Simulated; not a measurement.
# TiH₄ (triplet): PBE, r2SCAN, PBE0, B3LYP, wB97M-V over vertical spin and charge gaps, def2-SVP, part 2 of 3

Gaussian basis; def2-SVP, all electrons in the functionals.

### Step 12. PBE0, charge 0, triplet

in.yaml reads:

```yaml
crystal:
  periodic: [false, false, false]
  atoms:
    - {symbol: Ti, position_ang: [0.000000, 0.000000, 0.000000]}
    - {symbol: H, position_ang: [0.260951, 0.293926, -1.936328]}
    - {symbol: H, position_ang: [0.260948, -0.293929, 1.936328]}
    - {symbol: H, position_ang: [-0.260951, -0.293926, -1.936328]}
    - {symbol: H, position_ang: [-0.260948, 0.293929, 1.936328]}
basis:
  gaussian: {orbitals: def2-SVP}
magnetization: {spin_polarized: true, initial_magnetization: 2}
hamiltonian: {xc: {name: PBE0}}
output: {forces: true, orbitals: {seedname: orbitals}}
```

Started as:

```bash
$ dft run in.yaml --threads 1 --pin off --events-out ev --progress --plain --max-ram 3968MiB --backend cpu
```

Standard output:

```text
Functional definition: PBE0
  name "PBE0"
  cite "Adamo & Barone, J. Chem. Phys. 110, 6158 (1999) doi:10.1063/1.478522"
  cite "Perdew, Burke & Ernzerhof, Phys. Rev. Lett. 77, 3865 (1996) doi:10.1103/PhysRevLett.77.3865"
  parent pbe
  parameter a = 0.25
  parameter kappa = 0.804
  parameter beta = 0.06672455060314922
  exchange = (1 - a)*pbe_x(kappa = kappa, mu = beta*pi^2/3) + a*exact_x
  correlation = pbe_c(beta = beta)
558 factors; integrals over basis functions are off by at most 1.2e-3 eV
mean field evaluation 1: about -23161.2982 eV, gradient 2.5e1 eV
mean field evaluation 2: about -23140.9296 eV, gradient 4.8e1 eV
mean field evaluation 4: about -23165.5644 eV, gradient 1.0e0 eV
mean field evaluation 8: about -23165.6630 eV, gradient 2.2e-1 eV
mean field evaluation 16: about -23165.6691 eV, gradient 1.7e-2 eV
mean field evaluation 32: about -23166.0593 eV, gradient 1.1e0 eV
mean field evaluation 64: about -23166.2544 eV, gradient 3.1e-1 eV
mean field evaluation 96: about -23166.2615 eV, gradient 1.5e-3 eV
mean field evaluation 128: about -23166.2549 eV, gradient 3.9e-2 eV
mean field evaluation 160: about -23166.2566 eV, gradient 2.9e-1 eV
mean field evaluation 192: about -23166.2407 eV, gradient 3.1e-1 eV
mean field evaluation 224: about -23166.2609 eV, gradient 2.0e-2 eV
mean field evaluation 256: about -23166.0900 eV, gradient 2.3e0 eV
mean field -23166.26149004 eV, -851.3444071030 hartree, gradient 3.5e-10 eV, S^2 2.631912; 11 other end points of the search recorded, 0 dependent functions left out
the calculation of the forces begins
reference -23166.26152866 eV, -851.3444085220 hartree; 14, 12 occupied and 37, 39 virtual orbitals, 558 factors
Total energy: -23166.26152866 eV, -851.3444085220 hartree
Atom 0 at     0.000000     0.000000     0.000000 Å, force    -0.000000    -0.000000     0.000000 eV/Å
Atom 1 at     0.260951     0.293926    -1.936328 Å, force     0.243796     0.273106     0.016508 eV/Å
Atom 2 at     0.260948    -0.293929     1.936328 Å, force     0.243796    -0.273106    -0.016508 eV/Å
Atom 3 at    -0.260951    -0.293926    -1.936328 Å, force    -0.243796    -0.273106     0.016508 eV/Å
Atom 4 at    -0.260948     0.293929     1.936328 Å, force    -0.243796     0.273106    -0.016508 eV/Å
Dipole moment:    -0.000000     0.000000    -0.000000 e Å
```

Run time: 52 s. Hardware: 1 thread of AMD EPYC 7R13, shared host.

From the report: ⟨S²⟩ of the determinant 2.632 (pure triplet: 2.00). The determinant is far from a pure spin state, so its energy mixes those of several spin states (harmless only where they are near-degenerate, as at dissociation).

The fields below are evaluated on a grid from the run's orbitals.

Frontier orbitals at PBE0/def2-SVP (alpha spin), with the share of their density that lies nearest to each atom:

```
orbital  energy (eV)                             lies on
 HOMO-1        -4.59  Ti1 70 %; 4 H atoms about 8 % each
   HOMO        -3.97                            Ti1 83 %
   LUMO        -0.98                            Ti1 79 %
```

ELF in a plane through or near 5 of the atoms.

Values, 10 rows by 14 columns:
```
0.00 0.00 0.00 0.00 0.01 0.06 0.22 0.26 0.12 0.03 0.00 0.00 0.00 0.00
0.00 0.00 0.00 0.00 0.02 0.15 0.45 0.53 0.26 0.07 0.01 0.00 0.00 0.00
0.00 0.00 0.00 0.04 0.07 0.16 0.48 0.53 0.30 0.08 0.06 0.01 0.00 0.00
0.00 0.00 0.06 0.74 0.76 0.14 0.26 0.29 0.16 0.29 0.84 0.24 0.01 0.00
0.00 0.00 0.36 0.99 1.00 0.25 0.69 0.75 0.17 0.87 1.00 0.86 0.04 0.00
0.00 0.00 0.48 1.00 1.00 0.30 0.67 0.46 0.22 0.94 1.00 0.94 0.06 0.00
0.00 0.00 0.19 0.96 0.96 0.18 0.40 0.52 0.13 0.64 0.98 0.61 0.02 0.00
0.00 0.00 0.01 0.21 0.25 0.14 0.37 0.39 0.24 0.12 0.29 0.05 0.00 0.00
0.00 0.00 0.00 0.01 0.03 0.16 0.50 0.57 0.29 0.08 0.02 0.00 0.00 0.00
0.00 0.00 0.00 0.00 0.01 0.12 0.37 0.44 0.21 0.05 0.00 0.00 0.00 0.00
```
The map spans 9.1 Å across and 5.8 Å up, centred on the molecule. Atoms in the plane (x, y in Å): Ti1 (0.0, 0.0), H2 (-1.9, 0.3), H3 (1.9, -0.3), H4 (-1.9, -0.3), H5 (1.9, 0.3).

On the surface of density 0.002 e/bohr³ the electrostatic potential runs from -0.02 V near Ti1 to 1.06 V near H5.

The spin density lies nearest to Ti1 77 %.

### Step 13. PBE0, charge 0, singlet

Edit in.yaml of step 12 so:

```diff
@@ -10,4 +10,4 @@
   gaussian: {orbitals: def2-SVP}
-magnetization: {spin_polarized: true, initial_magnetization: 2}
+magnetization: {spin_polarized: true, initial_magnetization: 0}
 hamiltonian: {xc: {name: PBE0}}
-output: {forces: true, orbitals: {seedname: orbitals}}
+output: {orbitals: {seedname: orbitals}}
```

Launched as before.

Standard output, cut to the lines that bear on the results:

```text
Functional definition: PBE0
  name "PBE0"
  cite "Adamo & Barone, J. Chem. Phys. 110, 6158 (1999) doi:10.1063/1.478522"
  cite "Perdew, Burke & Ernzerhof, Phys. Rev. Lett. 77, 3865 (1996) doi:10.1103/PhysRevLett.77.3865"
  parent pbe
[...]
558 factors; integrals over basis functions are off by at most 1.2e-3 eV
[...]
mean field -23165.97077310 eV, -851.3337234523 hartree, gradient 8.2e-7 eV, S^2 1.701000; 33 other end points of the search recorded, 0 dependent functions left out
reference -23165.97081305 eV, -851.3337249207 hartree; 13, 13 occupied and 38, 38 virtual orbitals, 558 factors
Total energy: -23165.97081305 eV, -851.3337249207 hartree
```

Run time: 62 s. Hardware: 1 thread of AMD EPYC 7R13, shared host.

From the report: ⟨S²⟩ of the determinant 1.701 (pure singlet: 0.00). The determinant is far from a pure spin state, so its energy mixes those of several spin states (harmless only where they are near-degenerate, as at dissociation).

From charge 0, triplet: +28.0 kJ/mol.

### Step 14. PBE0, charge 0, quintet

Edit in.yaml of step 13 so:

```diff
@@ -10,3 +10,3 @@
   gaussian: {orbitals: def2-SVP}
-magnetization: {spin_polarized: true, initial_magnetization: 0}
+magnetization: {spin_polarized: true, initial_magnetization: 4}
 hamiltonian: {xc: {name: PBE0}}
```

Launched as before.

Standard output, cut to the lines that bear on the results:

```text
Functional definition: PBE0
  name "PBE0"
  cite "Adamo & Barone, J. Chem. Phys. 110, 6158 (1999) doi:10.1063/1.478522"
  cite "Perdew, Burke & Ernzerhof, Phys. Rev. Lett. 77, 3865 (1996) doi:10.1103/PhysRevLett.77.3865"
  parent pbe
[...]
558 factors; integrals over basis functions are off by at most 1.2e-3 eV
[...]
mean field -23166.81977876 eV, -851.3649238352 hartree, gradient 3.5e-6 eV, S^2 6.001901; 4 other end points of the search recorded, 0 dependent functions left out
reference -23166.81982935 eV, -851.3649256940 hartree; 15, 11 occupied and 36, 40 virtual orbitals, 558 factors
Total energy: -23166.81982935 eV, -851.3649256940 hartree
```

Wall time 4.3 s (1 thread of AMD EPYC 7R13, shared host).

From the report: ⟨S²⟩ of the determinant 6.002 (pure quintet: 6.00).

From charge 0, triplet: -53.9 kJ/mol.

### Step 15. PBE0, charge 1, doublet

Edit in.yaml of step 14 so:

```diff
@@ -10,3 +10,4 @@
   gaussian: {orbitals: def2-SVP}
-magnetization: {spin_polarized: true, initial_magnetization: 4}
+total_charge: 1
+magnetization: {spin_polarized: true, initial_magnetization: 1}
 hamiltonian: {xc: {name: PBE0}}
```

Same command.

Standard output, cut to the lines that bear on the results:

```text
Functional definition: PBE0
  name "PBE0"
  cite "Adamo & Barone, J. Chem. Phys. 110, 6158 (1999) doi:10.1063/1.478522"
  cite "Perdew, Burke & Ernzerhof, Phys. Rev. Lett. 77, 3865 (1996) doi:10.1103/PhysRevLett.77.3865"
  parent pbe
[...]
558 factors; integrals over basis functions are off by at most 1.2e-3 eV
[...]
mean field -23160.76412172 eV, -851.1423825433 hartree, gradient 4.7e-6 eV, S^2 1.688931; 12 other end points of the search recorded, 0 dependent functions left out
reference -23160.76415919 eV, -851.1423839205 hartree; 13, 12 occupied and 38, 39 virtual orbitals, 558 factors
Total energy: -23160.76415919 eV, -851.1423839205 hartree
```

It took 21 s on 1 thread of AMD EPYC 7R13, shared host.

From the report: ⟨S²⟩ of the determinant 1.689 (pure doublet: 0.75). The determinant is far from a pure spin state, so its energy mixes those of several spin states (harmless only where they are near-degenerate, as at dissociation).

From charge 0, triplet: +530.4 kJ/mol.

### Step 16. PBE0, charge 1, quartet

Edit in.yaml of step 15 so:

```diff
@@ -11,3 +11,3 @@
 total_charge: 1
-magnetization: {spin_polarized: true, initial_magnetization: 1}
+magnetization: {spin_polarized: true, initial_magnetization: 3}
 hamiltonian: {xc: {name: PBE0}}
```

Same command.

Standard output, cut to the lines that bear on the results:

```text
Functional definition: PBE0
  name "PBE0"
  cite "Adamo & Barone, J. Chem. Phys. 110, 6158 (1999) doi:10.1063/1.478522"
  cite "Perdew, Burke & Ernzerhof, Phys. Rev. Lett. 77, 3865 (1996) doi:10.1103/PhysRevLett.77.3865"
  parent pbe
[...]
558 factors; integrals over basis functions are off by at most 1.2e-3 eV
[...]
mean field -23161.46951708 eV, -851.1683053447 hartree, gradient 2.3e-6 eV, S^2 3.751984; 3 other end points of the search recorded, 0 dependent functions left out
reference -23161.46955232 eV, -851.1683066399 hartree; 14, 11 occupied and 37, 40 virtual orbitals, 558 factors
Total energy: -23161.46955232 eV, -851.1683066399 hartree
```

Wall time 7.5 s (1 thread of AMD EPYC 7R13, shared host).

From the report: ⟨S²⟩ of the determinant 3.752 (pure quartet: 3.75).

From charge 0, triplet: +462.4 kJ/mol.

The fields below are evaluated on a grid from the run's orbitals.

Frontier orbitals at PBE0/def2-SVP (alpha spin), with the share of their density that lies nearest to each atom:

| orbital | energy (eV) | lies on |
| --- | --- | --- |
| HOMO-1 | -10.49 | Ti1 77 % |
| HOMO | -10.33 | Ti1 97 % |
| LUMO | -7.16 | Ti1 76 % |

ELF in a plane through or near 5 of the atoms.

Values, 10 rows by 14 columns:
```
0.00 0.00 0.00 0.00 0.00 0.00 0.00 0.00 0.00 0.00 0.00 0.00 0.00 0.00
0.00 0.00 0.00 0.00 0.01 0.00 0.00 0.00 0.00 0.01 0.00 0.00 0.00 0.00
0.00 0.00 0.00 0.14 0.23 0.08 0.07 0.05 0.09 0.10 0.26 0.02 0.00 0.00
0.00 0.00 0.09 0.91 0.90 0.18 0.28 0.27 0.18 0.43 0.95 0.41 0.01 0.00
0.00 0.00 0.46 1.00 1.00 0.28 0.78 0.79 0.21 0.89 1.00 0.92 0.05 0.00
0.00 0.00 0.60 1.00 1.00 0.32 0.65 0.46 0.19 0.95 1.00 0.97 0.09 0.00
0.00 0.00 0.27 0.98 0.98 0.23 0.55 0.62 0.20 0.72 0.99 0.76 0.02 0.00
0.00 0.00 0.02 0.53 0.58 0.14 0.14 0.11 0.15 0.20 0.69 0.11 0.00 0.00
0.00 0.00 0.00 0.02 0.06 0.03 0.02 0.02 0.03 0.03 0.05 0.00 0.00 0.00
0.00 0.00 0.00 0.00 0.00 0.00 0.00 0.00 0.00 0.00 0.00 0.00 0.00 0.00
```
The map spans 9.1 Å across and 5.8 Å up, centred on the molecule. Atoms in the plane (x, y in Å): Ti1 (0.0, 0.0), H2 (-1.9, 0.3), H3 (1.9, -0.3), H4 (-1.9, -0.3), H5 (1.9, 0.3).

On the surface of density 0.002 e/bohr³ the electrostatic potential runs from 5.04 to 11.36 V.

The spin density lies nearest to Ti1 82 %.

### Step 17. B3LYP, charge 0, triplet

Edit in.yaml of step 16 so:

```diff
@@ -10,5 +10,3 @@
   gaussian: {orbitals: def2-SVP}
-total_charge: 1
-magnetization: {spin_polarized: true, initial_magnetization: 3}
-hamiltonian: {xc: {name: PBE0}}
-output: {orbitals: {seedname: orbitals}}
+magnetization: {spin_polarized: true, initial_magnetization: 2}
+hamiltonian: {xc: {name: B3LYP}}
```

The command is unchanged.

Standard output, cut to the lines that bear on the results:

```text
Functional definition: B3LYP
  name "B3LYP"
  cite "Stephens, Devlin, Chabalowski & Frisch, J. Phys. Chem. 98, 11623 (1994) doi:10.1021/j100096a001"
  cite "Becke, Phys. Rev. A 38, 3098 (1988) doi:10.1103/PhysRevA.38.3098"
  cite "Lee, Yang & Parr, Phys. Rev. B 37, 785 (1988) doi:10.1103/PhysRevB.37.785"
  cite "Vosko, Wilk & Nusair, Can. J. Phys. 58, 1200 (1980) doi:10.1139/p80-159"
[...]
558 factors; integrals over basis functions are off by at most 1.2e-3 eV
[...]
mean field -23172.72658660 eV, -851.5819950192 hartree, gradient 4.6e-6 eV, S^2 2.606667; 12 other end points of the search recorded, 0 dependent functions left out
reference -23172.72680841 eV, -851.5820031706 hartree; 14, 12 occupied and 37, 39 virtual orbitals, 558 factors
Total energy: -23172.72680841 eV, -851.5820031706 hartree
```

It took 33 s on 1 thread of AMD EPYC 7R13, shared host.

From the report: ⟨S²⟩ of the determinant 2.607 (pure triplet: 2.00). The determinant is far from a pure spin state, so its energy mixes those of several spin states (harmless only where they are near-degenerate, as at dissociation).

### Step 18. B3LYP, charge 0, singlet

Edit in.yaml of step 17 so:

```diff
@@ -10,3 +10,3 @@
   gaussian: {orbitals: def2-SVP}
-magnetization: {spin_polarized: true, initial_magnetization: 2}
+magnetization: {spin_polarized: true, initial_magnetization: 0}
 hamiltonian: {xc: {name: B3LYP}}
```

Launched as before.

Standard output, cut to the lines that bear on the results:

```text
Functional definition: B3LYP
  name "B3LYP"
  cite "Stephens, Devlin, Chabalowski & Frisch, J. Phys. Chem. 98, 11623 (1994) doi:10.1021/j100096a001"
  cite "Becke, Phys. Rev. A 38, 3098 (1988) doi:10.1103/PhysRevA.38.3098"
  cite "Lee, Yang & Parr, Phys. Rev. B 37, 785 (1988) doi:10.1103/PhysRevB.37.785"
  cite "Vosko, Wilk & Nusair, Can. J. Phys. 58, 1200 (1980) doi:10.1139/p80-159"
[...]
558 factors; integrals over basis functions are off by at most 1.2e-3 eV
[...]
mean field -23172.44067441 eV, -851.5714879402 hartree, gradient 5.7e-6 eV, S^2 1.647143; 15 other end points of the search recorded, 0 dependent functions left out
reference -23172.44090281 eV, -851.5714963337 hartree; 13, 13 occupied and 38, 38 virtual orbitals, 558 factors
Total energy: -23172.44090281 eV, -851.5714963337 hartree
```

It took 50 s on 1 thread of AMD EPYC 7R13, shared host.

From the report: ⟨S²⟩ of the determinant 1.647 (pure singlet: 0.00). The determinant is far from a pure spin state, so its energy mixes those of several spin states (harmless only where they are near-degenerate, as at dissociation).

From charge 0, triplet: +27.6 kJ/mol.

### Step 19. B3LYP, charge 0, quintet

Edit in.yaml of step 18 so:

```diff
@@ -10,3 +10,3 @@
   gaussian: {orbitals: def2-SVP}
-magnetization: {spin_polarized: true, initial_magnetization: 0}
+magnetization: {spin_polarized: true, initial_magnetization: 4}
 hamiltonian: {xc: {name: B3LYP}}
```

Launched as before.

Standard output, cut to the lines that bear on the results:

```text
Functional definition: B3LYP
  name "B3LYP"
  cite "Stephens, Devlin, Chabalowski & Frisch, J. Phys. Chem. 98, 11623 (1994) doi:10.1021/j100096a001"
  cite "Becke, Phys. Rev. A 38, 3098 (1988) doi:10.1103/PhysRevA.38.3098"
  cite "Lee, Yang & Parr, Phys. Rev. B 37, 785 (1988) doi:10.1103/PhysRevB.37.785"
  cite "Vosko, Wilk & Nusair, Can. J. Phys. 58, 1200 (1980) doi:10.1139/p80-159"
[...]
558 factors; integrals over basis functions are off by at most 1.2e-3 eV
[...]
mean field -23173.08441054 eV, -851.5951448064 hartree, gradient 6.7e-6 eV, S^2 6.001088; 4 other end points of the search recorded, 0 dependent functions left out
reference -23173.08464970 eV, -851.5951535957 hartree; 15, 11 occupied and 36, 40 virtual orbitals, 558 factors
Total energy: -23173.08464970 eV, -851.5951535957 hartree
```

Run time: 4.1 s. Hardware: 1 thread of AMD EPYC 7R13, shared host.

From the report: ⟨S²⟩ of the determinant 6.001 (pure quintet: 6.00).

From charge 0, triplet: -34.5 kJ/mol.

(Part 2 of 3 ends here.)
